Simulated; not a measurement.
# ZrO2: the cost of one run

Computed with an electronic-structure code (DFT PBE, scalar-relativistic, plane waves, PAW, unless a step's input says otherwise).

### Step 1. Starting point

It takes space group Pca2_1 (No. 29, orthorhombic). The conventional cell has a = 5.260 Å, b = 5.068 Å, c = 5.077 Å, α = 90.00°, β = 90.00°, γ = 90.00°. Around Zr (site symmetry 1) lie 7 O at 2.05 to 2.26 Å. Around O (site symmetry 1) lie 3 Zr at 2.05 to 2.15 Å. O (site symmetry 1) has 4 Zr at 2.11 to 2.26 Å in its first shell of neighbours.

Coordinates:

```cif
data_structure
_symmetry_space_group_name_H-M 'Pca2_1'
_symmetry_Int_Tables_number 29
_cell_length_a 5.2600
_cell_length_b 5.0680
_cell_length_c 5.0770
_cell_angle_alpha 90.000
_cell_angle_beta 90.000
_cell_angle_gamma 90.000
_cell_volume 135.34
loop_
_atom_site_label
_atom_site_type_symbol
_atom_site_symmetry_multiplicity
_atom_site_Wyckoff_symbol
_atom_site_fract_x
_atom_site_fract_y
_atom_site_fract_z
_atom_site_occupancy
Zr1 Zr 4 a 0.97000 0.73300 0.75000 1
O1 O 4 a 0.63900 0.93200 0.89400 1
O2 O 4 a 0.77100 0.46300 0.00000 1
```

The runs take a perfect supercell of 48 atoms; the defect goes to fractional position (0.742, 0.360, 0.351).

### Step 2. The perfect supercell

File input.yaml:

```yaml
crystal:
  lattice:
    - [-5.26, 5.068, 5.077]
    - [5.26, -5.068, 5.077]
    - [5.26, 5.068, -5.077]
  atoms:
    - { symbol: Zr, position: [0.7415, 0.36, 0.3515] }
    - { symbol: Zr, position: [0.2415, 0.86, 0.3515] }
    - { symbol: Zr, position: [0.2415, 0.36, 0.8515] }
    - { symbol: Zr, position: [0.7415, 0.86, 0.8515] }
    - { symbol: Zr, position: [0.2585, 0.14, 0.1485] }
    - { symbol: Zr, position: [0.7585, 0.64, 0.1485] }
    - { symbol: Zr, position: [0.7585, 0.14, 0.6485] }
    - { symbol: Zr, position: [0.2585, 0.64, 0.6485] }
    - { symbol: Zr, position: [0.0085, 0.11, 0.3685] }
    - { symbol: Zr, position: [0.5085, 0.61, 0.3685] }
    - { symbol: Zr, position: [0.5085, 0.11, 0.8685] }
    - { symbol: Zr, position: [0.0085, 0.61, 0.8685] }
    - { symbol: Zr, position: [0.9915, 0.39, 0.1315] }
    - { symbol: Zr, position: [0.4915, 0.89, 0.1315] }
    - { symbol: Zr, position: [0.4915, 0.39, 0.6315] }
    - { symbol: Zr, position: [0.9915, 0.89, 0.6315] }
    - { symbol: O, position: [0.913, 0.2665, 0.2855] }
    - { symbol: O, position: [0.413, 0.7665, 0.2855] }
    - { symbol: O, position: [0.413, 0.2665, 0.7855] }
    - { symbol: O, position: [0.913, 0.7665, 0.7855] }
    - { symbol: O, position: [0.231, 0.3775, 0.2145] }
    - { symbol: O, position: [0.731, 0.8775, 0.2145] }
    - { symbol: O, position: [0.731, 0.3775, 0.7145] }
    - { symbol: O, position: [0.231, 0.8775, 0.7145] }
    - { symbol: O, position: [0.981, 0.0165, 0.1035] }
    - { symbol: O, position: [0.481, 0.5165, 0.1035] }
    - { symbol: O, position: [0.481, 0.0165, 0.6035] }
    - { symbol: O, position: [0.981, 0.5165, 0.6035] }
    - { symbol: O, position: [0.663, 0.1275, 0.3965] }
    - { symbol: O, position: [0.163, 0.6275, 0.3965] }
    - { symbol: O, position: [0.163, 0.1275, 0.8965] }
    - { symbol: O, position: [0.663, 0.6275, 0.8965] }
    - { symbol: O, position: [0.7315, 0.3855, 0.117] }
    - { symbol: O, position: [0.2315, 0.8855, 0.117] }
    - { symbol: O, position: [0.2315, 0.3855, 0.617] }
    - { symbol: O, position: [0.7315, 0.8855, 0.617] }
    - { symbol: O, position: [0.5185, 0.3645, 0.383] }
    - { symbol: O, position: [0.0185, 0.8645, 0.383] }
    - { symbol: O, position: [0.0185, 0.3645, 0.883] }
    - { symbol: O, position: [0.5185, 0.8645, 0.883] }
    - { symbol: O, position: [0.2685, 0.1355, 0.404] }
    - { symbol: O, position: [0.7685, 0.6355, 0.404] }
    - { symbol: O, position: [0.7685, 0.1355, 0.904] }
    - { symbol: O, position: [0.2685, 0.6355, 0.904] }
    - { symbol: O, position: [0.4815, 0.1145, 0.096] }
    - { symbol: O, position: [0.9815, 0.6145, 0.096] }
    - { symbol: O, position: [0.9815, 0.1145, 0.596] }
    - { symbol: O, position: [0.4815, 0.6145, 0.596] }
basis:
  ecutwfc: 420
  fft_grid_basis: typed
kpoints:
  mp_grid: { grid: [2, 2, 2] }
hamiltonian:
  xc: pbe
  pseudopotentials: { kind: paw }
scf:
  occupations: { method: gaussian, width: 0.05 }
output:
  forces: true
  stress: false
  eigenvalues: true
  bader: false
  write_density: true
  volumetric_format: npy
```

On the command line:

```
> dft run input.yaml --threads 4 --pin off --max-ram 10240MiB --backend cpu --events-out ev --progress --plain --runs-dir out
```

Q: Estimate wall time and peak memory on 4 threads of Arm Neoverse N1, shared host.

About 23 s, with a peak of 2.8 GiB.
